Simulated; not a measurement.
# MgSnN: a trial structure relaxed, part 2 of 2

The task: take a trial cell of MgSnN to zero force and stress.

DFT PBE, scalar-relativistic, plane waves, PAW. Earlier steps stand in the parts before.

### Step 4. Full relaxation

The end of the coarse run is made exact in the group found at a tolerance of 0.06 Å and reduced to its primitive cell.

input.yaml reads:

```yaml
crystal:
  lattice:
    - [3.9334026647, 0.0, 0.0]
    - [-1.9667013323, 3.4064266309, 0.0]
    - [0.0, 0.0, 4.1464174001]
  atoms:
    - { symbol: Mg, position: [0.6666666667, 0.3333333333, 0.0] }
    - { symbol: Sn, position: [0.3333333333, 0.6666666667, 0.5] }
    - { symbol: "N", position: [0.0, 0.0, 0.5] }
basis:
  ecutwfc: 420
kpoints:
  mp_grid: { grid: [12, 12, 12] }
hamiltonian:
  xc: pbe
scf:
  occupations: { method: gaussian, width: 0.1 }
output:
  forces: true
  stress: true
  eigenvalues: true
  write_density: true
  write_potential: true
  elf: true
  volumetric_format: npy
relax:
  adjacent_minimum: "off"
  f_tol: 0.01
  max_steps: 80
  cell: { stress_tol: 0.05 }
```

Run with:

```bash
$ dft run input.yaml --threads 1 --pin off --max-ram 2560MiB --backend cpu --events-out ev --progress --plain --runs-dir out
```

Output:

```text
Warning: RAYON_NUM_THREADS=1 ignored (pool sized by the plan → 1); use --threads N
Engine: dft, aarch64-unknown-linux-gnu
Pseudopotentials: kind: paw
Pseudopotential: Mg, paw, valence charge 10, recommended cutoff 420 eV (normal), Mg.paw
Pseudopotential: Sn, paw, valence charge 14, recommended cutoff 420 eV (normal), Sn.paw
Pseudopotential: N, paw, valence charge 5, recommended cutoff 420 eV (normal), N.paw
Functional definition: PBE
  parameter kappa = 0.804
  parameter beta = 0.06672455060314922
  exchange = pbe_x(kappa = kappa, mu = beta*pi^2/3)
  correlation = pbe_c(beta = beta)
Crystal: 3 atoms, lattice volume = 55.557 Å³
Basis set: ecut = 420 eV, 1105 PW (Γ), exchange–correlation on 54×54×60 points (8 copies of the dense FFT grid, shifted against one another)
Bands: 19, of which v1, the nominal top of the filled ones, is band 15 counted from 1 (14 counted from 0)
Symmetry: 12 space group operations
Space group: P-6m2 (ITA 187), of the structure as read, at distance tolerance 3.8e-5 Å
k-points: 133 of 1728 (time reversal used)
Non-local potential: Mg, projectors of the file, l = 0: 3, l = 1: 2, l = 2: 1
Non-local potential: Sn, projectors of the file, l = 0: 2, l = 1: 2, l = 2: 2, l = 3: 2
Non-local potential: N, projectors of the file, l = 0: 2, l = 1: 2, l = 2: 1
PAW form: soft (Blöchl's): semilocal exchange-correlation on the pseudo side does not see the compensation charge
PAW one-centre angular grid: Mg, 110 points (default); XC on 64 Gauss nodes
PAW one-centre angular grid: Sn, 590 points (default); XC on 64 Gauss nodes
PAW one-centre angular grid: N, 110 points (default); XC on 64 Gauss nodes
Initial density: superposition of atomic densities (neutral atoms: chi_scale 0, normalization atom), corrected by the library's trained network
Initial wavefunctions: pseudopotential atomic-orbital guess
Functional: x = pbe(κ = 0.804, μ = 0.2195149727645171), c = pbe(β = 0.06672455060314922)
SCF iter   1: F=—  HF=-8330.105217 eV  |F-HF|=—  |Δ(HF+E_count)|=         —  Δρ=1.83e-3  dr2=1.81e-3  ethr=1.77e-3  ⟨swp⟩=6.0  Hψ=12478  notcnv=0
preconditioner: auto → Kerker (q_TF=auto, 2.448 Å⁻¹)  [metal: Δε(μ)=0.043 eV  Ē_g=16.586 eV  σ=0.100 eV  W_gap=0.24  n_scr=20 (ndim 8)  ℏωp=22.8 eV  f_vac=0.000  D(μ)=1.06/eV (n_scr^D=8)]
SCF iter   2: F=—  HF=-8330.104618 eV  |F-HF|=—  |Δ(HF+E_count)|=   5.99e-4  Δρ=1.04e-3  dr2=6.61e-4  ethr=6.23e-6  ⟨swp⟩=2.2  Hψ=5009  notcnv=0
SCF iter   3: F=—  HF=-8330.104752 eV  |F-HF|=—  |Δ(HF+E_count)|=   1.34e-4  Δρ=4.78e-4  dr2=1.46e-4  ethr=2.28e-6  ⟨swp⟩=2.0  Hψ=3795  notcnv=0
SCF iter   4: F=—  HF=-8330.104710 eV  |F-HF|=—  |Δ(HF+E_count)|=   4.23e-5  Δρ=2.56e-4  dr2=4.06e-5  ethr=5.03e-7  ⟨swp⟩=2.4  Hψ=3974  notcnv=0
SCF iter   5: F=—  HF=-8330.104691 eV  |F-HF|=—  |Δ(HF+E_count)|=   1.82e-5  Δρ=1.28e-4  dr2=5.30e-6  ethr=1.40e-7  ⟨swp⟩=2.0  Hψ=3890  notcnv=0
SCF iter   6: F=—  HF=-8330.104688 eV  |F-HF|=—  |Δ(HF+E_count)|=   3.19e-6  Δρ=4.40e-5  dr2=8.09e-7  ethr=1.83e-8  ⟨swp⟩=2.4  Hψ=4356  notcnv=0
SCF iter   7: F=-8330.104688 eV  HF=-8330.104688 eV  |F-HF|=6.18e-8  |Δ(HF+E_count)|=   2.91e-7  Δρ=1.24e-5  dr2=7.08e-8  ethr=3.45e-10  ⟨swp⟩=8.0  Hψ=16782  notcnv=0
SCF 1 converged in 7 iterations: F = -8330.104688 eV  dr2 = 7.08e-8
relax step   1: F+E_penalty+E_count = -8330.10468792 eV  Δ(F+E_penalty+E_count) = +0.000e0 eV  max|allowed force component| = 9.098e-17 eV/Å  Δτ_max = 0.0000 Å  P = -0.124 GPa  Ω = 55.557 Å³  (7 SCF iters, dr2 threshold 1.00e-7 eV, accepted)
Crystal: 3 atoms, lattice volume = 55.530 Å³
Initial density: handed on by an earlier stage of this run
Initial wavefunctions: those handed on with the density
iter 1 solved again at ethr=3.83e-7 eV; its pass at ethr=3.10e-3 eV (dr2=1.11e-4 eV) is discarded
SCF iter   1: F=—  HF=-8330.104994 eV  |F-HF|=—  |Δ(HF+E_count)|=         —  Δρ=4.19e-4  dr2=1.09e-4  ethr=3.83e-7  ⟨swp⟩=2.0  Hψ=13935  notcnv=0
preconditioner: auto → Kerker (q_TF=auto, 2.448 Å⁻¹)  [metal: Δε(μ)=0.032 eV  Ē_g=16.586 eV  σ=0.100 eV  W_gap=0.17  n_scr=20 (ndim 8)  ℏωp=22.8 eV  f_vac=0.000  D(μ)=1.08/eV (n_scr^D=8)]
SCF iter   2: F=—  HF=-8330.104970 eV  |F-HF|=—  |Δ(HF+E_count)|=   2.42e-5  Δρ=2.13e-4  dr2=2.87e-5  ethr=3.74e-7  ⟨swp⟩=1.0  Hψ=2528  notcnv=0
SCF iter   3: F=—  HF=-8330.104964 eV  |F-HF|=—  |Δ(HF+E_count)|=   5.53e-6  Δρ=3.21e-5  dr2=1.02e-6  ethr=9.89e-8  ⟨swp⟩=2.0  Hψ=2844  notcnv=0
iter 4 did not close the SCF: its close was put off for the readings that it lacked (scf_convergence_deferred on its scf_iter line)
SCF iter   4: F=-8330.104964 eV  HF=-8330.104964 eV  |F-HF|=6.90e-8  |Δ(HF+E_count)|=   2.18e-7  Δρ=9.77e-6  dr2=1.10e-7  ethr=3.50e-9  ⟨swp⟩=2.0  Hψ=3816  notcnv=0
iter 5 did not close the SCF: its close was put off for the readings that it lacked (scf_convergence_deferred on its scf_iter line)
SCF iter   5: F=-8330.104964 eV  HF=-8330.104964 eV  |F-HF|=7.96e-9  |Δ(HF+E_count)|=   3.33e-8  Δρ=3.88e-6  dr2=1.56e-8  ethr=3.80e-10  ⟨swp⟩=2.0  Hψ=3706  notcnv=0
SCF iter   6: F=-8330.104964 eV  HF=-8330.104964 eV  |F-HF|=2.36e-11  |Δ(HF+E_count)|=   1.56e-9  Δρ=7.99e-7  dr2=4.06e-10  ethr=5.38e-11  ⟨swp⟩=5.9  Hψ=14184  notcnv=0
SCF 2 converged in 6 iterations: F = -8330.104964 eV  dr2 = 4.06e-10
relax step   2: F+E_penalty+E_count = -8330.10496378 eV  Δ(F+E_penalty+E_count) = -2.759e-4 eV  max|allowed force component| = 1.804e-16 eV/Å  Δτ_max = 0.0000 Å  P = -0.004 GPa  Ω = 55.530 Å³  energy of the carried Pulay correction = +3.740e-5 eV  (6 SCF iters, dr2 threshold 1.51e-7 eV, accepted)
Crystal: 3 atoms, lattice volume = 55.665 Å³
iter 1 solved again at ethr=6.31e-7 eV; its pass at ethr=3.10e-3 eV (dr2=1.83e-4 eV) is discarded
SCF iter   1: F=—  HF=-8330.104973 eV  |F-HF|=—  |Δ(HF+E_count)|=         —  Δρ=5.47e-4  dr2=1.69e-4  ethr=6.31e-7  ⟨swp⟩=2.5  Hψ=14187  notcnv=0
preconditioner: auto → Kerker (q_TF=auto, 2.447 Å⁻¹)  [metal: Δε(μ)=0.030 eV  Ē_g=16.585 eV  σ=0.100 eV  W_gap=0.17  n_scr=20 (ndim 8)  ℏωp=22.8 eV  f_vac=0.000  D(μ)=1.13/eV (n_scr^D=8)]
SCF iter   2: F=—  HF=-8330.104952 eV  |F-HF|=—  |Δ(HF+E_count)|=   2.19e-5  Δρ=2.82e-4  dr2=4.49e-5  ethr=5.82e-7  ⟨swp⟩=1.0  Hψ=2528  notcnv=0
SCF iter   3: F=—  HF=-8330.104934 eV  |F-HF|=—  |Δ(HF+E_count)|=   1.73e-5  Δρ=4.36e-5  dr2=1.97e-6  ethr=1.55e-7  ⟨swp⟩=2.1  Hψ=2965  notcnv=0
SCF iter   4: F=—  HF=-8330.104934 eV  |F-HF|=—  |Δ(HF+E_count)|=   1.34e-7  Δρ=1.16e-5  dr2=1.99e-7  ethr=6.81e-9  ⟨swp⟩=2.0  Hψ=3626  notcnv=0
iter 5 did not close the SCF: its close was put off for the readings that it lacked (scf_convergence_deferred on its scf_iter line)
SCF iter   5: F=-8330.104934 eV  HF=-8330.104934 eV  |F-HF|=4.24e-9  |Δ(HF+E_count)|=   6.05e-8  Δρ=3.48e-6  dr2=8.71e-9  ethr=6.85e-10  ⟨swp⟩=2.0  Hψ=3292  notcnv=0
SCF iter   6: F=-8330.104934 eV  HF=-8330.104934 eV  |F-HF|=8.73e-11  |Δ(HF+E_count)|=  8.00e-11  Δρ=9.44e-7  dr2=4.79e-10  ethr=3.00e-11  ⟨swp⟩=5.9  Hψ=14296  notcnv=0
SCF 3 converged in 6 iterations: F = -8330.104934 eV  dr2 = 4.79e-10
relax step   3: F+E_penalty+E_count = -8330.10493409 eV  Δ(F+E_penalty+E_count) = +2.970e-5 eV  max|allowed force component| = 2.035e-16 eV/Å  Δτ_max = 0.0000 Å  P = -0.028 GPa  Ω = 55.665 Å³  energy of the carried Pulay correction = -1.288e-4 eV  (6 SCF iters, dr2 threshold 3.93e-8 eV, accepted)
Initial wavefunctions: pseudopotential atomic-orbital guess (no wavefunctions were taken with the density)
iter 1 solved again at ethr=1.59e-7 eV; its pass at ethr=3.10e-3 eV (dr2=4.62e-5 eV) is discarded
SCF iter   1: F=—  HF=-8330.105077 eV  |F-HF|=—  |Δ(HF+E_count)|=         —  Δρ=3.01e-5  dr2=4.19e-8  ethr=1.59e-7  ⟨swp⟩=3.0  Hψ=19673  notcnv=0
preconditioner: auto → Kerker (q_TF=auto, 2.447 Å⁻¹)  [metal: Δε(μ)=0.031 eV  Ē_g=16.587 eV  σ=0.100 eV  W_gap=0.17  n_scr=20 (ndim 8)  ℏωp=22.8 eV  f_vac=0.000  D(μ)=1.13/eV (n_scr^D=8)]
SCF iter   2: F=—  HF=-8330.105068 eV  |F-HF|=—  |Δ(HF+E_count)|=   8.60e-6  Δρ=1.56e-5  dr2=1.08e-8  ethr=1.44e-10  ⟨swp⟩=2.2  Hψ=4424  notcnv=0
SCF iter   3: F=—  HF=-8330.105068 eV  |F-HF|=—  |Δ(HF+E_count)|=   3.65e-7  Δρ=8.94e-7  dr2=1.17e-10  ethr=3.71e-11  ⟨swp⟩=2.0  Hψ=3263  notcnv=0
iter 4 did not close the SCF: its close was put off for the readings that it lacked (scf_convergence_deferred on its scf_iter line)
SCF iter   4: F=-8330.105068 eV  HF=-8330.105068 eV  |F-HF|=1.64e-11  |Δ(HF+E_count)|=  2.73e-10  Δρ=2.65e-7  dr2=2.29e-11  ethr=1.00e-12  ⟨swp⟩=2.0  Hψ=4347  notcnv=0
iter 5 did not close the SCF: its close was put off for the readings that it lacked (scf_convergence_deferred on its scf_iter line)
SCF iter   5: F=-8330.105068 eV  HF=-8330.105068 eV  |F-HF|=1.82e-12  |Δ(HF+E_count)|=  1.82e-11  Δρ=6.79e-8  dr2=4.29e-12  ethr=1.00e-12  ⟨swp⟩=1.0  Hψ=2527  notcnv=0
iter 6 did not close the SCF: its close was put off for the readings that it lacked (scf_convergence_deferred on its scf_iter line)
SCF iter   6: F=-8330.105068 eV  HF=-8330.105068 eV  |F-HF|=1.82e-12  |Δ(HF+E_count)|=  7.28e-12  Δρ=2.14e-8  dr2=6.10e-13  ethr=1.00e-12  ⟨swp⟩=1.0  Hψ=2527  notcnv=0
iter 7 did not close the SCF: its close was put off for the readings that it lacked (scf_convergence_deferred on its scf_iter line)
SCF iter   7: F=-8330.105068 eV  HF=-8330.105068 eV  |F-HF|=1.82e-12  |Δ(HF+E_count)|=    0.00e0  Δρ=8.29e-9  dr2=4.33e-14  ethr=1.00e-12  ⟨swp⟩=1.0  Hψ=2527  notcnv=0
SCF iter   8: F=-8330.105068 eV  HF=-8330.105068 eV  |F-HF|=3.64e-12  |Δ(HF+E_count)|=    0.00e0  Δρ=2.97e-9  dr2=5.44e-15  ethr=1.00e-12  ⟨swp⟩=3.5  Hψ=8927  notcnv=0
SCF 4 converged in 8 iterations: F = -8330.105068 eV  dr2 = 5.44e-15
relax step   4: F+E_penalty+E_count = -8330.10506837 eV  Δ(F+E_penalty+E_count) = -1.343e-4 eV  max|allowed force component| = 2.005e-16 eV/Å  Δτ_max = 0.0000 Å  P = -0.023 GPa  Ω = 55.665 Å³  stress off target by 3.26e-2 GPa  SCF on the basis re-selected at this cell (its energy is not comparable with the rows above)  (8 SCF iters)
basis re-selected at this cell: Δ(F+E_penalty+E_count) = -1.343e-4 eV, ΔP = +0.006 GPa vs the last step (what re-selecting the basis moved, of the pressure what is left beyond the Pulay correction that the steps carried, after the strain that the cell walked since its last selection, with what the two solves' SCF thresholds leave and, on support functions, any second-order correction that the steps lacked; it is no measure of the basis error at this ecutwfc). This SCF's stress stands 3.26e-2 GPa from its target on what of the cell is left free (relax.cell.stress_tol is 5.00e-2 GPa) and its largest allowed force component is 2.00e-16 eV/Å (relax.f_tol is 1.00e-2 eV/Å): within both
SCF converged after 8 iterations
Free energy (F): -8330.105068 eV
Harris-Foulkes:  -8330.105068 eV  (|F-HF|=3.64e-12)
Internal energy: -8330.099422 eV  (E = F + TS)
E sigma→0 (E₀):  -8330.102245 eV
Entropy (-TS):   -0.005646 eV (-1.882 meV/atom)
Fermi energy:    9.098676 eV
--- Per-component energies (eV) ---
  E_band       = -436.395209
  E_kinetic    = 387.234561
  E_local      = -2643.133283  (includes V_loc(G=0)·N_el)
  E_nonlocal   = 111.006396
  E_hartree    = 1161.174559
  E_xc         = -469.626178
  E_vxc        = -207.380715  (∫ρ·V_xc dr)
  E_paw        = -4557.997468  (= ΣΔE_a)
  E_vpaw       = -406.471369  (= ΣTr[D̂ρ^β])
  E_aug_tail   = 0.000081  (compensation charges beyond the density's cutoff)
  E_ewald      = -2318.758090
  E_smearing   = -0.005646  (= −TS)
  E_closure    = -0.000000  (closes the sum)
  Σ components = -8330.105068   (vs F -8330.105068, Δ=0.00e0)
--- Forces (eV/Å), atoms counted from 1 ---
  atom   1  Mg    -0.00000000    -0.00000000    -0.00000000
  atom   2  Sn     0.00000000    -0.00000000     0.00000000
  atom   3  N      0.00000000     0.00000000    -0.00000000
  max |Σ_I F_I| component: 2.87e-16 eV/Å
--- Stress (GPa, compression-positive) ---
       -0.032555      -0.000000      -0.000000
       -0.000000      -0.032555      -0.000000
       -0.000000      -0.000000      -0.002487
  P = ⅓ Tr σ = -0.0225 GPa (-0.225 kbar)
--- Band table (eV; the first three rows and the last of 133) ---
  k-point 0: bands = ["-68.0486", "-34.8152", "-34.7979", "-34.7979", "-12.6714", "-12.6410", "-12.6410", "-12.5850", "-12.5850", "-6.0339", "3.1162", "5.3665", "5.8310", "5.8310", "10.2302", "11.5904", "11.5904", "11.8385", "14.1359"]
  k-point 1: bands = ["-68.0486", "-34.8152", "-34.7979", "-34.7979", "-12.6703", "-12.6410", "-12.6410", "-12.5853", "-12.5853", "-6.0216", "3.0972", "5.2679", "5.8383", "5.8383", "10.1494", "11.6369", "11.6369", "12.1087", "14.2178"]
  k-point 2: bands = ["-68.0486", "-34.8153", "-34.7979", "-34.7979", "-12.6673", "-12.6409", "-12.6409", "-12.5862", "-12.5862", "-5.9874", "3.0348", "5.0382", "5.8588", "5.8588", "9.9620", "11.7731", "11.7731", "12.7992", "14.4774"]
  k-point 132: bands = ["-68.0486", "-34.8155", "-34.7991", "-34.7991", "-12.6709", "-12.6064", "-12.6037", "-12.5953", "-12.5832", "-4.8618", "1.0845", "3.2355", "5.7885", "6.3987", "8.7114", "10.3196", "12.0058", "12.7462", "13.2482"]
--- Relaxed structure (3 steps of the walk, 3 accepted, 1 SCFs on fresh bases) ---
  F+E_penalty+E_count = -8330.10506837 eV   max|allowed force component| = 2.005e-16 eV/Å   (the final SCF, on the basis selected at the relaxed cell)
  cell:  # Å, volume = 55.6648 Å³
    - [3.922753580548978, -2.87893745839517e-11, -3.4041589920257848e-19]
    - [-1.9613767902495567, 3.3972042535561755, 1.7020794959912562e-19]
    - [-3.5885123595423937e-19, 0.0, 4.177036656444759]
  atoms:
    - { symbol: Mg, position: [0.6666666666666666, 0.3333333333333333, 5.115751414778595e-34] }
    - { symbol: Sn, position: [0.3333333333333333, 0.6666666666666666, 0.5000000000000001] }
    - { symbol: N, position: [-1.504632769052528e-34, -2.0102446508687176e-34, 0.5000000000000001] }
```

Run time: 57 s. Hardware: 1 thread of Arm Neoverse V2, shared host; peak memory 0.45 GiB.

The steps of the relaxation:

```
step  E - E(step 1) (eV/cell)  largest force component (eV/Å)  pressure (GPa)  volume (Å³)
   1                   0.0000                          0.0000           -0.12        55.56
   2                  -0.0003                          0.0000            0.00        55.53
   3                  -0.0002                          0.0000           -0.03        55.66
   4                  -0.0004                          0.0000           -0.02        55.66
```

Step 1 is the start. Step 4 repeats the geometry before it on a plane-wave basis chosen anew for that cell, so its energy need not be comparable with the rows above.

|  | before | after | change |
| --- | --- | --- | --- |
| a (Å) | 3.933 | 3.923 | -0.3 % |
| b (Å) | 3.933 | 3.923 | -0.3 % |
| c (Å) | 4.146 | 4.177 | +0.7 % |
| volume (Å³/atom) | 18.52 | 18.55 | +0.2 % |
| shortest distance (Å) | 2.271 | 2.265 | -0.3 % |
| space group (0.01 Å) | P-6m2 | P-6m2 | same |

The run keeps the 12 symmetry operations of the start, so it could not have lowered the symmetry.

Density in a lattice plane of the grid's cell (edges 3.92 and 3.92 Å, at 0.500 of the third edge), which holds Sn and N.

Values in e/Å³, 12 rows by 12 columns:
```
 3.00  1.74  0.70  0.41  0.60  0.93  0.92  0.55  0.41  0.64  1.70  2.96
 1.28  0.70  0.52  0.98  2.70  3.78  2.44  0.92  0.49  0.64  1.22  1.62
 0.42  0.41  0.98  3.73  9.32  9.32  3.73  0.98  0.41  0.42  0.53  0.53
 0.26  0.60  2.70  9.32 14.66  9.31  2.44  0.60  0.26  0.22  0.22  0.23
 0.27  0.93  3.78  9.32  9.31  4.09  0.92  0.29  0.15  0.12  0.12  0.15
 0.30  0.92  2.44  3.73  2.44  0.92  0.30  0.15  0.09  0.08  0.09  0.15
 0.27  0.55  0.92  0.98  0.60  0.29  0.15  0.09  0.07  0.07  0.09  0.15
 0.26  0.41  0.49  0.41  0.26  0.15  0.09  0.07  0.06  0.07  0.09  0.15
 0.42  0.64  0.64  0.42  0.22  0.12  0.08  0.07  0.07  0.08  0.12  0.22
 1.28  1.70  1.22  0.53  0.22  0.12  0.09  0.09  0.09  0.12  0.23  0.58
 3.00  2.96  1.62  0.53  0.23  0.15  0.15  0.15  0.15  0.22  0.58  1.65
 3.64  3.00  1.28  0.42  0.26  0.27  0.30  0.27  0.26  0.42  1.28  3.00
```
Columns run along the first of these edges and rows up along the second, over one cell in 12 and 12 even steps from the bottom left corner. Atoms in the plane (fractional): Sn at (0.33, 0.67), N at (1.00, 1.00).

ELF in the same plane.

Ten even steps from '0' (0.00) to '9' (0.81):
```
368997433333333334799863
899974233333333335899977
998642332222233335899999
975322211000122235789999
643322100000122334678887
333321000000123333455554
233320000001233333333333
333210000012333322222222
333210000123333222111223
333321112333333221112233
333332233333332211112233
333332333333322111112233
222222222222211111112222
344444433221111111111223
678887653221111111112235
999998754221111111123467
999999864222222222235789
877899864222333222357999
336899753333333323479986
136998643333333334689963
```
Columns run along the first of these edges and rows up along the second, over one cell in 24 and 20 even steps from the bottom left corner. Atoms in the plane (fractional): Sn at (0.33, 0.67), N at (1.00, 1.00).

Both are smooth fields of the valence electrons: close to the nuclei they are not physical.

The highest ELF values outside the cores: 0.85 beside N, off the lines to its neighbours, 0.7 Å from N; 0.56 beside Sn, off the lines to its neighbours, 1.5 Å from Sn.

### Step 5. Variant: chi_scale 0.0

input.yaml reads:

```yaml
crystal:
  lattice:
    - [3.9227535805, 0.0, 0.0]
    - [-1.9613767902, 3.3972042536, 0.0]
    - [0.0, 0.0, 4.1770366564]
  atoms:
    - { symbol: Mg, position: [0.6666666667, 0.3333333333, 0.0] }
    - { symbol: Sn, position: [0.3333333333, 0.6666666667, 0.5] }
    - { symbol: "N", position: [0.0, 0.0, 0.5] }
basis:
  ecutwfc: 420
kpoints:
  mp_grid: { grid: [12, 12, 12] }
hamiltonian:
  xc: pbe
scf:
  occupations: { method: gaussian, width: 0.1 }
  initial_density: { chi_scale: 0.0 }
output:
  forces: true
  eigenvalues: true
  stress: true
```

Run with:

```bash
$ dft run input.yaml --threads 1 --pin off --max-ram 2560MiB --backend cpu --events-out ev --progress --plain --runs-dir out
```

Output (excerpt; [...] marks lines left out):

```text
Warning: RAYON_NUM_THREADS=1 ignored (pool sized by the plan → 1); use --threads N
[...]
[... 5 set-up lines as earlier in the session ...]
[...]
Crystal: 3 atoms, lattice volume = 55.665 Å³
Basis set: ecut = 420 eV, 1105 PW (Γ), exchange–correlation on 54×54×60 points (8 copies of the dense FFT grid, shifted against one another)
Bands: 19, of which v1, the nominal top of the filled ones, is band 15 counted from 1 (14 counted from 0)
[... 2 set-up lines as earlier in the session ...]
k-points: 133 of 1728 (time reversal used)
[...]
SCF iter   9: F=-8330.105068 eV  HF=-8330.105068 eV  |F-HF|=3.65e-8  |Δ(HF+E_count)|=   5.80e-8  Δρ=7.80e-6  dr2=5.97e-8  ethr=3.45e-10  ⟨swp⟩=7.0  Hψ=11874  notcnv=0
[...]
SCF converged after 9 iterations
Free energy (F): -8330.105068 eV
[...]
E sigma→0 (E₀):  -8330.102245 eV
Entropy (-TS):   -0.005646 eV (-1.882 meV/atom)
Fermi energy:    9.098643 eV
[...]
--- Forces (eV/Å), atoms counted from 1 ---
  atom   1  Mg     0.00000000    -0.00000000    -0.00000000
  atom   2  Sn    -0.00000000     0.00000000     0.00000000
  atom   3  N      0.00000000    -0.00000000    -0.00000000
[...]
--- Stress (GPa, compression-positive) ---
       -0.032468       0.000000       0.000000
       -0.000000      -0.032468       0.000000
        0.000000       0.000000      -0.002099
  P = ⅓ Tr σ = -0.0223 GPa (-0.223 kbar)
--- Band table (eV; the first three rows and the last of 133) ---
  k-point 0: bands = ["-68.0486", "-34.8151", "-34.7978", "-34.7978", "-12.6715", "-12.6411", "-12.6411", "-12.5850", "-12.5850", "-6.0340", "3.1162", "5.3664", "5.8308", "5.8308", "10.2302", "11.5903", "11.5903", "11.8384", "14.1359"]
[...]
```

Run time: 13 s. Hardware: 1 thread of Arm Neoverse V2, shared host; peak memory 0.41 GiB.

| run | ending | energy change | pressure (GPa) | gap (eV) | force (eV/Å) | cycles | time |
| --- | --- | --- | --- | --- | --- | --- | --- |
| step 4 | converged | 0 | 0.0 | 0.00 | 0.00 | - | 57 s |
| variant | converged | 0.0 meV/atom | 0.0 | 0.00 | 0.00 | 9 | 13 s |

The changed start doesn't alter the result here (within 0.5 meV/atom).

### Step 6. Results

What follows sums up all 2 parts. Changes of volume or cell count from the first structure of part 1.

| quantity | value |
| --- | --- |
| symmetry at the end (tolerance 0.05 Å) | space group P-6m2 (No. 187) |
| conventional cell | a = 3.923 Å, b = 3.923 Å, c = 4.177 Å, α = 90.00°, β = 90.00°, γ = 120.00° |
| volume | 18.55 Å³/atom |
| energy over the elements (uncorrected; H, N, O, F and Cl as molecules), grey Sn | +0.64 eV/atom |
| gap on the mesh | none (metal) |

**Reading.** The space group P-6m2 (No. 187) is kept, and the volume per atom grows by 7.0 % from the first guess. The formation energy is positive, so the separate elements lie lower. No finished test with a distortion of lower symmetry is shown, so the end may be a saddle point. Spin polarisation is off in the runs that give these values; a magnetic solution could lie lower.
